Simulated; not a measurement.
# GaLi (singlet): PBE, r2SCAN, PBE0, B3LYP, wB97M-V, B2PLYP, PBE-QIDH, RPA-PBE over vertical spin and charge gaps, cc-pVQZ

Aim: run GaLi (singlet) with these functionals over vertical spin and charge gaps, and hold them against the top wave-function level at the same points.

Program: an electronic-structure code, Gaussian basis. Level of theory: cc-pVQZ, all electrons in the functionals, frozen cores in the correlation of double hybrids and RPA. These are calculated values, not measurements.

The runs, in order: PBE, r2SCAN, PBE0, B3LYP, wB97M-V, B2PLYP, PBE-QIDH, RPA-PBE, at charge 0, singlet; charge 0, triplet; charge 1, doublet (not every functional at every point).

17 further runs of the same task are left out: 3 for a known fault of the program, 8 that didn't finish, 6 set aside as unsound or not needed.

### Step 1. The system

The geometry is a PBE0/def2-TZVP stationary point (not a proven minimum). No spin-orbit coupling is included. The filled d shell of Ga may be among the frozen orbitals whatever the setting's name suggests; the logs give the count.

2 atoms, charge 0, spin multiplicity 1.

Atoms are counted from 1 here; the program's logs count them from 0.

No contacts short enough for the rule that draws bonds.

No dispersion term is added; wB97M-V holds VV10 nonlocal correlation. B3LYP takes the VWN-RPA correlation.

The geometry shown and the zero of energy belong to the point charge 0, singlet. The yardstick, RCCSDT(Q), and other wave-function levels (R restricted, U unrestricted, valence and pair active spaces) come from earlier runs.

### Step 2. PBE, charge 0, singlet

Contents of in.yaml:

```yaml
crystal:
  periodic: [false, false, false]
  atoms:
    - {symbol: Ga, position_ang: [0.000000, 0.000000, 0.000000]}
    - {symbol: Li, position_ang: [0.000000, 0.000000, 2.876000]}
basis:
  gaussian: {orbitals: cc-pVQZ}
magnetization: {spin_polarized: true, initial_magnetization: 0}
hamiltonian: {xc: {name: PBE}}
output: {orbitals: {seedname: orbitals}}
```

Run with:

```console
dft run in.yaml --threads 1 --pin off --events-out ev --progress --plain --max-ram 2393MiB
```

The program printed:

```text
Functional definition: PBE
  name "PBE"
  cite "Perdew, Burke & Ernzerhof, Phys. Rev. Lett. 77, 3865 (1996) doi:10.1103/PhysRevLett.77.3865"
  parent pbe
  parameter kappa = 0.804
  parameter beta = 0.06672455060314922
  exchange = pbe_x(kappa = kappa, mu = beta*pi^2/3)
  correlation = pbe_c(beta = beta)
575 factors; their error is unknown
mean field evaluation 1: about -52572.9999 eV, gradient 1.4e1 eV
mean field evaluation 2: about -52570.8167 eV, gradient 1.7e1 eV
mean field evaluation 4: about -52573.7811 eV, gradient 1.4e0 eV
mean field evaluation 8: about -52573.7961 eV, gradient 3.6e-2 eV
mean field evaluation 16: about -52573.8199 eV, gradient 2.7e-1 eV
mean field evaluation 32: about -52572.9999 eV, gradient 1.4e1 eV
mean field evaluation 64: about -52573.3962 eV, gradient 1.6e0 eV
mean field evaluation 96: about -52573.8189 eV, gradient 3.9e-1 eV
mean field -52573.84042438 eV, -1932.0529997669 hartree, gradient 1.3e-5 eV, S^2 0.461112; 13 other end points of the search recorded, 0 dependent functions left out
reference -52573.84046487 eV, -1932.0530012551 hartree; 17, 17 occupied and 106, 106 virtual orbitals, 575 factors
Total energy: -52573.84046487 eV, -1932.0530012551 hartree
```

Wall time 23 s (1 thread of Arm Neoverse V1, shared host).

From the report: ⟨S²⟩ of the determinant 0.461 (pure singlet: 0.00).

### Step 3. PBE, charge 0, triplet

Edit in.yaml of step 2 so:

```diff
@@ -7,3 +7,3 @@
   gaussian: {orbitals: cc-pVQZ}
-magnetization: {spin_polarized: true, initial_magnetization: 0}
+magnetization: {spin_polarized: true, initial_magnetization: 2}
 hamiltonian: {xc: {name: PBE}}
```

Same command.

The program printed:

```text
Functional definition: PBE
  name "PBE"
  cite "Perdew, Burke & Ernzerhof, Phys. Rev. Lett. 77, 3865 (1996) doi:10.1103/PhysRevLett.77.3865"
  parent pbe
  parameter kappa = 0.804
  parameter beta = 0.06672455060314922
  exchange = pbe_x(kappa = kappa, mu = beta*pi^2/3)
  correlation = pbe_c(beta = beta)
575 factors; their error is unknown
mean field evaluation 1: about -52572.7770 eV, gradient 1.4e1 eV
mean field evaluation 2: about -52571.9138 eV, gradient 1.5e1 eV
mean field evaluation 4: about -52573.6817 eV, gradient 6.5e-1 eV
mean field evaluation 8: about -52573.6865 eV, gradient 1.1e-2 eV
mean field evaluation 16: about -52573.6336 eV, gradient 6.6e-5 eV
mean field evaluation 32: about -52573.6336 eV, gradient 6.6e-2 eV
mean field evaluation 64: about -52572.6912 eV, gradient 6.8e-1 eV
mean field -52573.63362476 eV, -1932.0454000210 hartree, gradient 1.4e-5 eV, S^2 2.002135; 9 other end points of the search recorded, 0 dependent functions left out
reference -52573.63367339 eV, -1932.0454018082 hartree; 18, 16 occupied and 105, 107 virtual orbitals, 575 factors
Total energy: -52573.63367339 eV, -1932.0454018082 hartree
```

Wall time 17 s (1 thread of Arm Neoverse V1, shared host).

From the report: ⟨S²⟩ of the determinant 2.002 (pure triplet: 2.00).

From charge 0, singlet: +4.8 kcal/mol.

### Step 4. PBE, charge 1, doublet

Edit in.yaml of step 3 so:

```diff
@@ -7,3 +7,4 @@
   gaussian: {orbitals: cc-pVQZ}
-magnetization: {spin_polarized: true, initial_magnetization: 2}
+total_charge: 1
+magnetization: {spin_polarized: true, initial_magnetization: 1}
 hamiltonian: {xc: {name: PBE}}
```

The command is unchanged.

The program printed:

```text
Functional definition: PBE
  name "PBE"
  cite "Perdew, Burke & Ernzerhof, Phys. Rev. Lett. 77, 3865 (1996) doi:10.1103/PhysRevLett.77.3865"
  parent pbe
  parameter kappa = 0.804
  parameter beta = 0.06672455060314922
  exchange = pbe_x(kappa = kappa, mu = beta*pi^2/3)
  correlation = pbe_c(beta = beta)
575 factors; their error is unknown
mean field evaluation 1: about -52568.0437 eV, gradient 7.8e0 eV
mean field evaluation 2: about -52568.4980 eV, gradient 3.1e0 eV
mean field evaluation 4: about -52568.5966 eV, gradient 3.9e-1 eV
mean field evaluation 8: about -52568.5441 eV, gradient 2.6e-3 eV
mean field evaluation 16: about -52567.4938 eV, gradient 9.1e-2 eV
mean field -52568.54412195 eV, -1931.8583642427 hartree, gradient 2.2e-5 eV, S^2 0.752848; 4 other end points of the search recorded, 0 dependent functions left out
reference -52568.54417456 eV, -1931.8583661759 hartree; 17, 16 occupied and 106, 107 virtual orbitals, 575 factors
Total energy: -52568.54417456 eV, -1931.8583661759 hartree
```

Wall time 7.5 s (1 thread of Arm Neoverse V1, shared host).

From the report: ⟨S²⟩ of the determinant 0.753 (pure doublet: 0.75).

From charge 0, singlet: +122.1 kcal/mol.

### Step 5. r2SCAN, charge 0, singlet

Contents of in.yaml:

```yaml
crystal:
  periodic: [false, false, false]
  atoms:
    - {symbol: Ga, position_ang: [0.000000, 0.000000, 0.000000]}
    - {symbol: Li, position_ang: [0.000000, 0.000000, 2.876000]}
basis:
  gaussian: {orbitals: cc-pVQZ}
magnetization: {spin_polarized: true, initial_magnetization: 0}
hamiltonian: {xc: {name: r2SCAN}}
```

Same command.

The program printed, shortened:

```text
Functional definition: r2SCAN
  name "r2SCAN"
  cite "Furness, Kaplan, Ning, Perdew & Sun, J. Phys. Chem. Lett. 11, 8208 (2020) doi:10.1021/acs.jpclett.0c02405"
  cite "Furness, Kaplan, Ning, Perdew & Sun, J. Phys. Chem. Lett. 11, 9248 (2020) doi:10.1021/acs.jpclett.0c03077"
  parent r2scan
[...]
575 factors; their error is unknown
[...]
mean field -52581.81105883 eV, -1932.3459151802 hartree, gradient 4.8e-6 eV, S^2 0.731637; 15 other end points of the search recorded, 0 dependent functions left out
reference -52581.81109282 eV, -1932.3459164295 hartree; 17, 17 occupied and 106, 106 virtual orbitals, 575 factors
Total energy: -52581.81109282 eV, -1932.3459164295 hartree
```

Wall time 70 s (1 thread of Arm Neoverse V1, shared host); peak memory 0.3 GiB.

From the report: ⟨S²⟩ of the determinant 0.732 (pure singlet: 0.00). The determinant is far from a pure spin state, so its energy mixes those of several spin states (harmless only where they are near-degenerate, as at dissociation).

### Step 6. r2SCAN, charge 0, triplet

Edit in.yaml of step 5 so:

```diff
@@ -7,3 +7,3 @@
   gaussian: {orbitals: cc-pVQZ}
-magnetization: {spin_polarized: true, initial_magnetization: 0}
+magnetization: {spin_polarized: true, initial_magnetization: 2}
 hamiltonian: {xc: {name: r2SCAN}}
```

Same command.

The program printed, shortened:

```text
Functional definition: r2SCAN
  name "r2SCAN"
  cite "Furness, Kaplan, Ning, Perdew & Sun, J. Phys. Chem. Lett. 11, 8208 (2020) doi:10.1021/acs.jpclett.0c02405"
  cite "Furness, Kaplan, Ning, Perdew & Sun, J. Phys. Chem. Lett. 11, 9248 (2020) doi:10.1021/acs.jpclett.0c03077"
  parent r2scan
[...]
575 factors; their error is unknown
[...]
mean field -52581.68612105 eV, -1932.3413238017 hartree, gradient 2.4e-5 eV, S^2 2.007569; 6 other end points of the search recorded, 0 dependent functions left out
reference -52581.68615007 eV, -1932.3413248681 hartree; 18, 16 occupied and 105, 107 virtual orbitals, 575 factors
Total energy: -52581.68615007 eV, -1932.3413248681 hartree
```

It took 23 s on 1 thread of Arm Neoverse V1, shared host; peak memory 0.28 GiB.

From the report: ⟨S²⟩ of the determinant 2.008 (pure triplet: 2.00).

From charge 0, singlet: +2.9 kcal/mol.

### Step 7. r2SCAN, charge 1, doublet

Edit in.yaml of step 6 so:

```diff
@@ -7,3 +7,4 @@
   gaussian: {orbitals: cc-pVQZ}
-magnetization: {spin_polarized: true, initial_magnetization: 2}
+total_charge: 1
+magnetization: {spin_polarized: true, initial_magnetization: 1}
 hamiltonian: {xc: {name: r2SCAN}}
```

Launched as before.

The program printed, shortened:

```text
Functional definition: r2SCAN
  name "r2SCAN"
  cite "Furness, Kaplan, Ning, Perdew & Sun, J. Phys. Chem. Lett. 11, 8208 (2020) doi:10.1021/acs.jpclett.0c02405"
  cite "Furness, Kaplan, Ning, Perdew & Sun, J. Phys. Chem. Lett. 11, 9248 (2020) doi:10.1021/acs.jpclett.0c03077"
  parent r2scan
[...]
575 factors; their error is unknown
[...]
mean field -52576.59269032 eV, -1932.1541436749 hartree, gradient 1.2e-5 eV, S^2 0.759305; 4 other end points of the search recorded, 0 dependent functions left out
reference -52576.59271155 eV, -1932.1541444548 hartree; 17, 16 occupied and 106, 107 virtual orbitals, 575 factors
Total energy: -52576.59271155 eV, -1932.1541444548 hartree
```

It took 18 s on 1 thread of Arm Neoverse V1, shared host.

From the report: ⟨S²⟩ of the determinant 0.759 (pure doublet: 0.75).

From charge 0, singlet: +120.3 kcal/mol.

### Step 8. PBE0, charge 0, singlet

Contents of in.yaml:

```yaml
crystal:
  periodic: [false, false, false]
  atoms:
    - {symbol: Ga, position_ang: [0.000000, 0.000000, 0.000000]}
    - {symbol: Li, position_ang: [0.000000, 0.000000, 2.876000]}
basis:
  gaussian: {orbitals: cc-pVQZ}
magnetization: {spin_polarized: true, initial_magnetization: 0}
hamiltonian: {xc: {name: PBE0}}
output: {orbitals: {seedname: orbitals}}
```

The command is unchanged.

The program printed, shortened:

```text
Functional definition: PBE0
  name "PBE0"
  cite "Adamo & Barone, J. Chem. Phys. 110, 6158 (1999) doi:10.1063/1.478522"
  cite "Perdew, Burke & Ernzerhof, Phys. Rev. Lett. 77, 3865 (1996) doi:10.1103/PhysRevLett.77.3865"
  parent pbe
[...]
663 factors; their error is unknown
[...]
mean field -52574.92635105 eV, -1932.0929068362 hartree, gradient 1.3e-5 eV, S^2 0.510837; 7 other end points of the search recorded, 0 dependent functions left out
reference -52574.92638168 eV, -1932.0929079618 hartree; 17, 17 occupied and 106, 106 virtual orbitals, 663 factors
Total energy: -52574.92638168 eV, -1932.0929079618 hartree
```

Wall time 23 s (1 thread of Arm Neoverse V1, shared host); peak memory 0.3 GiB.

From the report: ⟨S²⟩ of the determinant 0.511 (pure singlet: 0.00). The determinant is far from a pure spin state, so its energy mixes those of several spin states (harmless only where they are near-degenerate, as at dissociation).

### Step 9. PBE0, charge 0, triplet

Edit in.yaml of step 8 so:

```diff
@@ -7,3 +7,3 @@
   gaussian: {orbitals: cc-pVQZ}
-magnetization: {spin_polarized: true, initial_magnetization: 0}
+magnetization: {spin_polarized: true, initial_magnetization: 2}
 hamiltonian: {xc: {name: PBE0}}
```

Same command.

The program printed:

```text
Functional definition: PBE0
  name "PBE0"
  cite "Adamo & Barone, J. Chem. Phys. 110, 6158 (1999) doi:10.1063/1.478522"
  cite "Perdew, Burke & Ernzerhof, Phys. Rev. Lett. 77, 3865 (1996) doi:10.1103/PhysRevLett.77.3865"
  parent pbe
  parameter a = 0.25
  parameter kappa = 0.804
  parameter beta = 0.06672455060314922
  exchange = (1 - a)*pbe_x(kappa = kappa, mu = beta*pi^2/3) + a*exact_x
  correlation = pbe_c(beta = beta)
663 factors; their error is unknown
mean field evaluation 1: about -52574.0739 eV, gradient 7.9e0 eV
mean field evaluation 2: about -52574.3252 eV, gradient 5.3e0 eV
mean field evaluation 4: about -52574.4373 eV, gradient 2.3e-1 eV
mean field evaluation 8: about -52574.7429 eV, gradient 1.6e-2 eV
mean field evaluation 16: about -52574.7429 eV, gradient 1.5e-5 eV
mean field evaluation 32: about -52573.9440 eV, gradient 1.8e-5 eV
mean field -52574.74287805 eV, -1932.0861643277 hartree, gradient 1.5e-5 eV, S^2 2.004344; 8 other end points of the search recorded, 0 dependent functions left out
reference -52574.74291466 eV, -1932.0861656733 hartree; 18, 16 occupied and 105, 107 virtual orbitals, 663 factors
Total energy: -52574.74291466 eV, -1932.0861656733 hartree
```

Run time: 13 s. Hardware: 1 thread of Arm Neoverse V1, shared host; peak memory 0.25 GiB.

From the report: ⟨S²⟩ of the determinant 2.004 (pure triplet: 2.00).

From charge 0, singlet: +4.2 kcal/mol.

### Step 10. PBE0, charge 1, doublet

Edit in.yaml of step 9 so:

```diff
@@ -7,3 +7,4 @@
   gaussian: {orbitals: cc-pVQZ}
-magnetization: {spin_polarized: true, initial_magnetization: 2}
+total_charge: 1
+magnetization: {spin_polarized: true, initial_magnetization: 1}
 hamiltonian: {xc: {name: PBE0}}
```

Same command.

The program printed:

```text
Functional definition: PBE0
  name "PBE0"
  cite "Adamo & Barone, J. Chem. Phys. 110, 6158 (1999) doi:10.1063/1.478522"
  cite "Perdew, Burke & Ernzerhof, Phys. Rev. Lett. 77, 3865 (1996) doi:10.1103/PhysRevLett.77.3865"
  parent pbe
  parameter a = 0.25
  parameter kappa = 0.804
  parameter beta = 0.06672455060314922
  exchange = (1 - a)*pbe_x(kappa = kappa, mu = beta*pi^2/3) + a*exact_x
  correlation = pbe_c(beta = beta)
663 factors; their error is unknown
mean field evaluation 1: about -52569.0889 eV, gradient 5.5e0 eV
mean field evaluation 2: about -52569.3580 eV, gradient 4.0e0 eV
mean field evaluation 4: about -52569.4010 eV, gradient 1.1e-1 eV
mean field evaluation 8: about -52569.7070 eV, gradient 3.1e-1 eV
mean field evaluation 16: about -52569.0780 eV, gradient 3.3e0 eV
mean field -52569.70720977 eV, -1931.9011069316 hartree, gradient 5.5e-5 eV, S^2 0.755190; 1 other end points of the search recorded, 0 dependent functions left out
reference -52569.70724855 eV, -1931.9011083567 hartree; 17, 16 occupied and 106, 107 virtual orbitals, 663 factors
Total energy: -52569.70724855 eV, -1931.9011083567 hartree
```

Wall time 4.3 s (1 thread of Arm Neoverse V1, shared host).

From the report: ⟨S²⟩ of the determinant 0.755 (pure doublet: 0.75).

From charge 0, singlet: +120.4 kcal/mol.

### Step 11. B3LYP, charge 0, singlet

Contents of in.yaml:

```yaml
crystal:
  periodic: [false, false, false]
  atoms:
    - {symbol: Ga, position_ang: [0.000000, 0.000000, 0.000000]}
    - {symbol: Li, position_ang: [0.000000, 0.000000, 2.876000]}
basis:
  gaussian: {orbitals: cc-pVQZ}
magnetization: {spin_polarized: true, initial_magnetization: 0}
hamiltonian: {xc: {name: B3LYP}}
```

Same command.

The program printed, shortened:

```text
Functional definition: B3LYP
  name "B3LYP"
  cite "Stephens, Devlin, Chabalowski & Frisch, J. Phys. Chem. 98, 11623 (1994) doi:10.1021/j100096a001"
  cite "Becke, Phys. Rev. A 38, 3098 (1988) doi:10.1103/PhysRevA.38.3098"
  cite "Lee, Yang & Parr, Phys. Rev. B 37, 785 (1988) doi:10.1103/PhysRevB.37.785"
  cite "Vosko, Wilk & Nusair, Can. J. Phys. 58, 1200 (1980) doi:10.1139/p80-159"
[...]
651 factors; their error is unknown
[...]
mean field -52584.05196926 eV, -1932.4282671197 hartree, gradient 9.2e-6 eV, S^2 0.299765; 10 other end points of the search recorded, 0 dependent functions left out
reference -52584.05215939 eV, -1932.4282741070 hartree; 17, 17 occupied and 106, 106 virtual orbitals, 651 factors
Total energy: -52584.05215939 eV, -1932.4282741070 hartree
```

Run time: 28 s. Hardware: 1 thread of Arm Neoverse V1, shared host; peak memory 0.3 GiB.

From the report: ⟨S²⟩ of the determinant 0.300 (pure singlet: 0.00).

### Step 12. B3LYP, charge 0, triplet

Edit in.yaml of step 11 so:

```diff
@@ -7,3 +7,3 @@
   gaussian: {orbitals: cc-pVQZ}
-magnetization: {spin_polarized: true, initial_magnetization: 0}
+magnetization: {spin_polarized: true, initial_magnetization: 2}
 hamiltonian: {xc: {name: B3LYP}}
```

Same command.

The program printed, shortened:

```text
Functional definition: B3LYP
  name "B3LYP"
  cite "Stephens, Devlin, Chabalowski & Frisch, J. Phys. Chem. 98, 11623 (1994) doi:10.1021/j100096a001"
  cite "Becke, Phys. Rev. A 38, 3098 (1988) doi:10.1103/PhysRevA.38.3098"
  cite "Lee, Yang & Parr, Phys. Rev. B 37, 785 (1988) doi:10.1103/PhysRevB.37.785"
  cite "Vosko, Wilk & Nusair, Can. J. Phys. 58, 1200 (1980) doi:10.1139/p80-159"
[...]
651 factors; their error is unknown
[...]
mean field -52583.75697171 eV, -1932.4174261598 hartree, gradient 1.6e-5 eV, S^2 2.002519; 8 other end points of the search recorded, 0 dependent functions left out
reference -52583.75716412 eV, -1932.4174332307 hartree; 18, 16 occupied and 105, 107 virtual orbitals, 651 factors
Total energy: -52583.75716412 eV, -1932.4174332307 hartree
```

It took 15 s on 1 thread of Arm Neoverse V1, shared host; peak memory 0.25 GiB.

From the report: ⟨S²⟩ of the determinant 2.003 (pure triplet: 2.00).

From charge 0, singlet: +6.8 kcal/mol.

### Step 13. B3LYP, charge 1, doublet

Edit in.yaml of step 12 so:

```diff
@@ -7,3 +7,4 @@
   gaussian: {orbitals: cc-pVQZ}
-magnetization: {spin_polarized: true, initial_magnetization: 2}
+total_charge: 1
+magnetization: {spin_polarized: true, initial_magnetization: 1}
 hamiltonian: {xc: {name: B3LYP}}
```

Same command.

The program printed, shortened:

```text
Functional definition: B3LYP
  name "B3LYP"
  cite "Stephens, Devlin, Chabalowski & Frisch, J. Phys. Chem. 98, 11623 (1994) doi:10.1021/j100096a001"
  cite "Becke, Phys. Rev. A 38, 3098 (1988) doi:10.1103/PhysRevA.38.3098"
  cite "Lee, Yang & Parr, Phys. Rev. B 37, 785 (1988) doi:10.1103/PhysRevB.37.785"
  cite "Vosko, Wilk & Nusair, Can. J. Phys. 58, 1200 (1980) doi:10.1139/p80-159"
[...]
651 factors; their error is unknown
[...]
mean field -52578.75257509 eV, -1932.2335179760 hartree, gradient 2.7e-5 eV, S^2 0.753246; 1 other end points of the search recorded, 0 dependent functions left out
reference -52578.75279589 eV, -1932.2335260904 hartree; 17, 16 occupied and 106, 107 virtual orbitals, 651 factors
Total energy: -52578.75279589 eV, -1932.2335260904 hartree
```

It took 5.5 s on 1 thread of Arm Neoverse V1, shared host.

From the report: ⟨S²⟩ of the determinant 0.753 (pure doublet: 0.75).

From charge 0, singlet: +122.2 kcal/mol.

### Step 14. wB97M-V, charge 0, singlet

Contents of in.yaml:

```yaml
crystal:
  periodic: [false, false, false]
  atoms:
    - {symbol: Ga, position_ang: [0.000000, 0.000000, 0.000000]}
    - {symbol: Li, position_ang: [0.000000, 0.000000, 2.876000]}
basis:
  gaussian: {orbitals: cc-pVQZ}
magnetization: {spin_polarized: true, initial_magnetization: 0}
hamiltonian: {xc: {name: wB97M-V}}
output: {orbitals: {seedname: orbitals}}
```

Same command.

The program printed, shortened:

```text
Functional definition: wB97M-V
  name "wB97M-V"
  cite "Mardirossian & Head-Gordon, J. Chem. Phys. 144, 214110 (2016) doi:10.1063/1.4952647"
  cite "Becke, J. Chem. Phys. 107, 8554 (1997) doi:10.1063/1.475007"
  cite "Vydrov & Van Voorhis, J. Chem. Phys. 133, 244103 (2010) doi:10.1063/1.3521275"
  # Of w^i u^j: cxij and so on, Table III.
[...]
  gx(w, u) = 1 - cx + cx01*u + cx10*w
  gss(w, u) = css00 + css04*u^4 + css10*w + css20*w^2 + css43*w^4*u^3
  gos(w, u) = cos00 + cos10*w + (cos20 + cos21*u)*w^2 + (cos60 + cos61*u)*w^6
[...]
      + integral(e_c_pw_mod_opposite_spin*gos(b97_w_opposite, b97_u_opposite)) + vv10(b, c)
623 factors; their error is unknown
183 factors; integrals over basis functions are off by at most 1.2e-4 eV
[...]
mean field -52579.28020296 eV, -1932.2529079425 hartree, gradient 3.0e-6 eV, S^2 0.000000; 2 other end points of the search recorded, 0 dependent functions left out
reference -52579.28024256 eV, -1932.2529093978 hartree; 17, 17 occupied and 106, 106 virtual orbitals, 623 factors
Total energy: -52579.28024256 eV, -1932.2529093978 hartree
```

Run time: 45 s. Hardware: 1 thread of Arm Neoverse V1, shared host; peak memory 0.43 GiB.

From the report: ⟨S²⟩ of the determinant 0.000 (pure singlet: 0.00).

### Step 15. wB97M-V, charge 0, triplet

Edit in.yaml of step 14 so:

```diff
@@ -7,3 +7,3 @@
   gaussian: {orbitals: cc-pVQZ}
-magnetization: {spin_polarized: true, initial_magnetization: 0}
+magnetization: {spin_polarized: true, initial_magnetization: 2}
 hamiltonian: {xc: {name: wB97M-V}}
```

The command is unchanged.

The program printed, shortened:

```text
Functional definition: wB97M-V
  name "wB97M-V"
  cite "Mardirossian & Head-Gordon, J. Chem. Phys. 144, 214110 (2016) doi:10.1063/1.4952647"
  cite "Becke, J. Chem. Phys. 107, 8554 (1997) doi:10.1063/1.475007"
  cite "Vydrov & Van Voorhis, J. Chem. Phys. 133, 244103 (2010) doi:10.1063/1.3521275"
  # Of w^i u^j: cxij and so on, Table III.
[...]
  gx(w, u) = 1 - cx + cx01*u + cx10*w
  gss(w, u) = css00 + css04*u^4 + css10*w + css20*w^2 + css43*w^4*u^3
  gos(w, u) = cos00 + cos10*w + (cos20 + cos21*u)*w^2 + (cos60 + cos61*u)*w^6
[...]
      + integral(e_c_pw_mod_opposite_spin*gos(b97_w_opposite, b97_u_opposite)) + vv10(b, c)
623 factors; their error is unknown
183 factors; integrals over basis functions are off by at most 1.2e-4 eV
[...]
mean field -52578.96883012 eV, -1932.2414652018 hartree, gradient 3.3e-5 eV, S^2 2.005609; 4 other end points of the search recorded, 0 dependent functions left out
reference -52578.96887149 eV, -1932.2414667220 hartree; 18, 16 occupied and 105, 107 virtual orbitals, 623 factors
Total energy: -52578.96887149 eV, -1932.2414667220 hartree
```

Wall time 30 s (1 thread of Arm Neoverse V1, shared host); peak memory 0.35 GiB.

From the report: ⟨S²⟩ of the determinant 2.006 (pure triplet: 2.00).

From charge 0, singlet: +7.2 kcal/mol.

[end of part 1 of 2]
